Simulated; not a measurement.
**CH6AlClSSi: single points with varied inputs**

Aim: run CH6AlClSSi under a spread of inputs, and see what each costs and gives.

Program: an electronic-structure code, Gaussian basis. Level of theory: the settings change from run to run. These are calculated values, not measurements.

## Step 1: The relaxed structure

The structure was relaxed beforehand with PBE0-D4 in a triple-zeta def2 set.

SMILES `[SiH3][CH](Cl)[AlH][SH]`, 11 atoms, charge 0, spin multiplicity 1.

Atoms are counted from 1 here; the program's logs count them from 0.

Bond lengths: Si1–C2 1.866 Å, Si1–H6 1.487 Å, Si1–H7 1.486 Å, Si1–H8 1.486 Å, C2–Cl3 1.855 Å, C2–Al4 1.960 Å, C2–H9 1.091 Å, Al4–S5 2.185 Å, Al4–H10 1.574 Å, S5–H11 1.345 Å. Angles: C2–Si1–H6 107.2°, C2–Si1–H7 109.7°, C2–Si1–H8 112.0°, H6–Si1–H7 109.5°, H6–Si1–H8 109.7°, H7–Si1–H8 108.7°, Si1–C2–Cl3 110.0°, Si1–C2–Al4 124.7°, Si1–C2–H9 112.8°, Cl3–C2–Al4 82.7°, Cl3–C2–H9 105.4°, Al4–C2–H9 114.8°, C2–Al4–S5 120.4°, C2–Al4–H10 120.4°, S5–Al4–H10 119.2°, Al4–S5–H11 93.9°.

## Step 2: revPBE0/cc-pVTZ-DK

Options: D3(BJ) with three-body dispersion, the search for lower states set to off.

The input, in.yaml:

```yaml
crystal:
  periodic: [false, false, false]
  atoms:
    - {symbol: Si, position_ang: [-1.420003, -0.233572, 0.775299]}
    - {symbol: C, position_ang: [0.421323, 0.062201, 0.833095]}
    - {symbol: Cl, position_ang: [1.328844, -1.545012, 0.649807]}
    - {symbol: Al, position_ang: [1.518213, 0.569743, -0.709725]}
    - {symbol: S, position_ang: [0.710750, 0.424556, -2.734455]}
    - {symbol: H, position_ang: [-2.082626, 1.087598, 0.939578]}
    - {symbol: H, position_ang: [-1.792953, -0.815156, -0.540204]}
    - {symbol: H, position_ang: [-1.869239, -1.157022, 1.849458]}
    - {symbol: H, position_ang: [0.754076, 0.474905, 1.786417]}
    - {symbol: H, position_ang: [2.965006, 1.153685, -0.500599]}
    - {symbol: H, position_ang: [-0.467891, -0.078826, -2.328069]}
basis:
  gaussian: {orbitals: cc-pVTZ-DK}
hamiltonian: {xc: {name: revPBE0}, dispersion: d3bjatm}
scf: {lower_state_search: off}
output: {forces: true}
```

The run is started by

```console
$ dft run in.yaml --threads 4 --pin off --events-out ev --progress --plain --max-ram 10444MiB
```

The program printed, shortened:

```text
Functional definition: revPBE0
  name "revPBE0"
  cite "Zhang & Yang, Phys. Rev. Lett. 80, 890 (1998) doi:10.1103/PhysRevLett.80.890"
  cite "Adamo & Barone, J. Chem. Phys. 110, 6158 (1999) doi:10.1063/1.478522"
  cite "Perdew, Burke & Ernzerhof, Phys. Rev. Lett. 77, 3865 (1996) doi:10.1103/PhysRevLett.77.3865"
[...]
1698 factors; their error is unknown
[...]
mean field -39060.68196678 eV, -1435.4535859981 hartree, gradient 2.3e-6 eV, S^2 0.000000; 0 other end points of the search recorded, 0 dependent functions left out
[...]
reference -39060.68201324 eV, -1435.4535877053 hartree; 36, 36 occupied and 214, 214 virtual orbitals, 1698 factors
Total energy: -39061.37508557 eV, -1435.4790576436 hartree
Relativity: scalar
Atom 0 at    -1.420003    -0.233572     0.775299 Å, force    -0.108657    -0.017486    -0.018538 eV/Å
Atom 1 at     0.421323     0.062201     0.833095 Å, force     0.033861     0.182520     0.112518 eV/Å
Atom 2 at     1.328844    -1.545012     0.649807 Å, force     0.089030    -0.216166     0.015313 eV/Å
Atom 3 at     1.518213     0.569743    -0.709725 Å, force     0.059648     0.076097     0.019407 eV/Å
Atom 4 at     0.710750     0.424556    -2.734455 Å, force    -0.016435    -0.000143    -0.127041 eV/Å
Atom 5 at    -2.082626     1.087598     0.939578 Å, force    -0.023738     0.048223     0.005473 eV/Å
Atom 6 at    -1.792953    -0.815156    -0.540204 Å, force    -0.007547    -0.017110    -0.034402 eV/Å
Atom 7 at    -1.869239    -1.157022     1.849458 Å, force    -0.014364    -0.032804     0.038830 eV/Å
Atom 8 at     0.754076     0.474905     1.786417 Å, force    -0.017136    -0.023625    -0.026029 eV/Å
Atom 9 at     2.965006     1.153685    -0.500599 Å, force     0.043547     0.016190     0.003386 eV/Å
Atom 10 at    -0.467891    -0.078826    -2.328069 Å, force    -0.038209    -0.015696     0.011083 eV/Å
Dipole moment:    -0.200419     0.065285     0.393043 e Å
Checks for a lower state left out: stability, starts, cluster_reference, orbital_swaps, neighbouring_geometries, increment
```

Run time: 7.5 s. Hardware: 4 threads of Intel Xeon Platinum 8375C at 2.90GHz, shared host; peak memory 0.87 GiB.

Largest force 0.234 eV/Å, dipole 2.14 D.

## Step 3: BLYP/def2-SVPD

Options: atoms shaken by 0.15 Å, a grid of angular degree 47, D3(BJ) dispersion, relativity set to none, high accuracy.

The input, in.yaml:

```yaml
crystal:
  periodic: [false, false, false]
  atoms:
    - {symbol: Si, position_ang: [-1.246393, -0.152499, 0.657291]}
    - {symbol: C, position_ang: [0.271535, 0.168774, 0.742046]}
    - {symbol: Cl, position_ang: [1.131858, -1.550286, 0.413105]}
    - {symbol: Al, position_ang: [1.712465, 0.473665, -0.360910]}
    - {symbol: S, position_ang: [0.663483, 0.246707, -2.447758]}
    - {symbol: H, position_ang: [-2.086778, 1.050388, 0.798689]}
    - {symbol: H, position_ang: [-1.866193, -0.664170, -0.452526]}
    - {symbol: H, position_ang: [-1.803531, -1.306435, 1.905244]}
    - {symbol: H, position_ang: [0.795630, 0.577800, 2.216100]}
    - {symbol: H, position_ang: [3.004545, 1.452860, -0.382334]}
    - {symbol: H, position_ang: [-0.396785, -0.223357, -2.410198]}
basis:
  gaussian: {orbitals: def2-SVPD, final_grid: {core_spheres: 20, valence_spheres: 16, degree: 47}}
hamiltonian: {xc: {name: BLYP}, dispersion: d3bj, pseudopotentials: {relativity: none}}
accuracy: high
output: {forces: true}
```

Same command.

The program printed, shortened:

```text
Functional definition: BLYP
  name "BLYP"
  cite "Becke, Phys. Rev. A 38, 3098 (1988) doi:10.1103/PhysRevA.38.3098"
  cite "Lee, Yang & Parr, Phys. Rev. B 37, 785 (1988) doi:10.1103/PhysRevB.37.785"
[...]
3335 factors; integrals over basis functions are off by at most 3.7e-9 eV
[...]
mean field -38949.01952233 eV, -1431.3500668521 hartree, gradient 2.3e-8 eV, S^2 0.000000; 0 other end points of the search recorded, 0 dependent functions left out
[...]
reference -38949.01958675 eV, -1431.3500692194 hartree; 36, 36 occupied and 134, 134 virtual orbitals, 3335 factors
Total energy: -38949.89682139 eV, -1431.3823069977 hartree
Atom 0 at    -1.246393    -0.152499     0.657291 Å, force   -12.772559    -2.901844     3.570941 eV/Å
Atom 1 at     0.271535     0.168774     0.742046 Å, force    11.893877     2.951630     5.616390 eV/Å
Atom 2 at     1.131858    -1.550286     0.413105 Å, force     0.605532    -1.655207     0.819778 eV/Å
Atom 3 at     1.712465     0.473665    -0.360910 Å, force     0.887012     1.879059    -3.339445 eV/Å
Atom 4 at     0.663483     0.246707    -2.447758 Å, force     8.685223     4.008440    -0.785377 eV/Å
Atom 5 at    -2.086778     1.050388     0.798689 Å, force    -0.026209     0.725773     0.456380 eV/Å
Atom 6 at    -1.866193    -0.664170    -0.452526 Å, force    -0.592418    -1.335354    -2.611072 eV/Å
Atom 7 at    -1.803531    -1.306435     1.905244 Å, force     0.801352     1.563690    -1.539913 eV/Å
Atom 8 at     0.795630     0.577800     2.216100 Å, force    -1.496130    -1.044803    -3.369540 eV/Å
Atom 9 at     3.004545     1.452860    -0.382334 Å, force    -0.363706    -0.647833     0.223116 eV/Å
Atom 10 at    -0.396785    -0.223357    -2.410198 Å, force    -7.621974    -3.543550     0.958740 eV/Å
Dipole moment:     0.263262    -0.064334     0.583430 e Å
```

Run time: 9 s. Hardware: 4 threads of Intel Xeon Platinum 8375C at 2.90GHz, shared host; peak memory 0.76 GiB.

Largest force 13.576 eV/Å, dipole 3.09 D.

## Step 4: SVWN5/def2-TZVP

Options: unrestricted orbitals, atoms shaken by 0.08 Å.

The input, in.yaml:

```yaml
crystal:
  periodic: [false, false, false]
  atoms:
    - {symbol: Si, position_ang: [-1.460125, -0.152636, 0.776889]}
    - {symbol: C, position_ang: [0.379317, 0.149933, 0.742114]}
    - {symbol: Cl, position_ang: [1.360522, -1.528550, 0.784529]}
    - {symbol: Al, position_ang: [1.486256, 0.519685, -0.705456]}
    - {symbol: S, position_ang: [0.699118, 0.322504, -2.738794]}
    - {symbol: H, position_ang: [-1.992391, 0.959383, 0.960712]}
    - {symbol: H, position_ang: [-1.894634, -0.744025, -0.479128]}
    - {symbol: H, position_ang: [-1.826704, -1.157820, 1.855164]}
    - {symbol: H, position_ang: [0.811381, 0.595375, 1.827754]}
    - {symbol: H, position_ang: [2.857593, 1.029879, -0.564859]}
    - {symbol: H, position_ang: [-0.340219, -0.050797, -2.338948]}
basis:
  gaussian: {orbitals: def2-TZVP}
magnetization: {spin_polarized: true, initial_magnetization: 0}
hamiltonian: {xc: {name: SVWN5}}
output: {forces: true}
```

Launched as before.

The program printed, shortened:

```text
Functional definition: SVWN5
  name "SVWN5"
  cite "Dirac, Proc. Camb. Phil. Soc. 26, 376 (1930) doi:10.1017/S0305004100016108"
  cite "Slater, Phys. Rev. 81, 385 (1951) doi:10.1103/PhysRev.81.385"
  cite "Vosko, Wilk & Nusair, Can. J. Phys. 58, 1200 (1980) doi:10.1139/p80-159"
[...]
1472 factors; their error is unknown
[...]
mean field -38819.91198360 eV, -1426.6054523160 hartree, gradient 2.3e-5 eV, S^2 0.000000; 0 other end points of the search recorded, 0 dependent functions left out
[...]
reference -38819.91202974 eV, -1426.6054540116 hartree; 36, 36 occupied and 179, 179 virtual orbitals, 1472 factors
Total energy: -38819.91202974 eV, -1426.6054540116 hartree
Atom 0 at    -1.460125    -0.152636     0.776889 Å, force     3.506193    -6.797288    -0.165635 eV/Å
Atom 1 at     0.379317     0.149933     0.742114 Å, force     0.781016    -0.200185     4.104128 eV/Å
Atom 2 at     1.360522    -1.528550     0.784529 Å, force    -0.627669     0.840725    -0.369747 eV/Å
Atom 3 at     1.486256     0.519685    -0.705456 Å, force    -0.654969    -0.447855    -1.474705 eV/Å
Atom 4 at     0.699118     0.322504    -2.738794 Å, force     6.455981     2.302289    -2.241409 eV/Å
Atom 5 at    -1.992391     0.959383     0.960712 Å, force    -3.253751     6.676828     1.124853 eV/Å
Atom 6 at    -1.894634    -0.744025    -0.479128 Å, force    -0.165759    -0.235488    -0.755443 eV/Å
Atom 7 at    -1.826704    -1.157820     1.855164 Å, force     0.075484     0.330725    -0.166064 eV/Å
Atom 8 at     0.811381     0.595375     1.827754 Å, force    -1.288630    -0.786315    -2.684861 eV/Å
Atom 9 at     2.857593     1.029879    -0.564859 Å, force     1.734320     0.668901     0.231852 eV/Å
Atom 10 at    -0.340219    -0.050797    -2.338948 Å, force    -6.562218    -2.352337     2.397031 eV/Å
Dipole moment:    -0.275533     0.149264     0.445555 e Å
```

It took 2.9 s on 4 threads of Intel Xeon Platinum 8375C at 2.90GHz, shared host; peak memory 0.36 GiB.

Largest force 7.650 eV/Å, dipole 2.62 D, ⟨S²⟩ 0.000.

## Step 5: PBEsol/ANO-RCC-VTZP

Options: finite nuclei, a point charge of 2.00 e beside it.

The input, in.yaml:

```yaml
crystal:
  periodic: [false, false, false]
  atoms:
    - {symbol: Si, position_ang: [-1.420003, -0.233572, 0.775299]}
    - {symbol: C, position_ang: [0.421323, 0.062201, 0.833095]}
    - {symbol: Cl, position_ang: [1.328844, -1.545012, 0.649807]}
    - {symbol: Al, position_ang: [1.518213, 0.569743, -0.709725]}
    - {symbol: S, position_ang: [0.710750, 0.424556, -2.734455]}
    - {symbol: H, position_ang: [-2.082626, 1.087598, 0.939578]}
    - {symbol: H, position_ang: [-1.792953, -0.815156, -0.540204]}
    - {symbol: H, position_ang: [-1.869239, -1.157022, 1.849458]}
    - {symbol: H, position_ang: [0.754076, 0.474905, 1.786417]}
    - {symbol: H, position_ang: [2.965006, 1.153685, -0.500599]}
    - {symbol: H, position_ang: [-0.467891, -0.078826, -2.328069]}
basis:
  gaussian: {orbitals: ANO-RCC-VTZP, nuclear_model: gaussian, point_charges: [{charge: 2.00, position_ang: [6.291, 0.571, -0.385]}]}
hamiltonian: {xc: {name: PBEsol}}
output: {forces: true}
```

Same command.

The program printed, shortened:

```text
Functional definition: PBEsol
  name "PBEsol"
  cite "Perdew et al., Phys. Rev. Lett. 100, 136406 (2008) doi:10.1103/PhysRevLett.100.136406"
  cite "Perdew, Burke & Ernzerhof, Phys. Rev. Lett. 77, 3865 (1996) doi:10.1103/PhysRevLett.77.3865"
  parent pbesol
[...]
1930 factors; their error is unknown
[...]
mean field -38980.37612708 eV, -1432.5024008222 hartree, gradient 6.0e-5 eV, S^2 0.000000; 0 other end points of the search recorded, 0 dependent functions left out
[...]
reference -38980.37620299 eV, -1432.5024036119 hartree; 36, 36 occupied and 214, 214 virtual orbitals, 1930 factors
Total energy: -38980.37620299 eV, -1432.5024036119 hartree
Relativity: scalar
Atom 0 at    -1.420003    -0.233572     0.775299 Å, force    -0.638122     0.028134    -0.035272 eV/Å
Atom 1 at     0.421323     0.062201     0.833095 Å, force     0.521703     0.263710    -0.141959 eV/Å
Atom 2 at     1.328844    -1.545012     0.649807 Å, force     0.338106    -0.123916    -0.080726 eV/Å
Atom 3 at     1.518213     0.569743    -0.709725 Å, force    -1.678795    -0.515186    -0.218901 eV/Å
Atom 4 at     0.710750     0.424556    -2.734455 Å, force     0.802387     0.268363    -0.151253 eV/Å
Atom 5 at    -2.082626     1.087598     0.939578 Å, force     0.051163     0.187227     0.007850 eV/Å
Atom 6 at    -1.792953    -0.815156    -0.540204 Å, force     0.078176    -0.064607    -0.224404 eV/Å
Atom 7 at    -1.869239    -1.157022     1.849458 Å, force     0.122906    -0.117539     0.134731 eV/Å
Atom 8 at     0.754076     0.474905     1.786417 Å, force     0.033061     0.087510     0.354617 eV/Å
Atom 9 at     2.965006     1.153685    -0.500599 Å, force     1.590472    -0.000474     0.134446 eV/Å
Atom 10 at    -0.467891    -0.078826    -2.328069 Å, force    -0.321029    -0.149864     0.279033 eV/Å
Dipole moment:    -1.398207    -0.130359     0.364423 e Å
```

Run time: 9.5 s. Hardware: 4 threads of Intel Xeon Platinum 8375C at 2.90GHz, shared host; peak memory 0.6 GiB.

Largest force 1.770 eV/Å, dipole 6.97 D.

(Continued in part 2 of 2.)
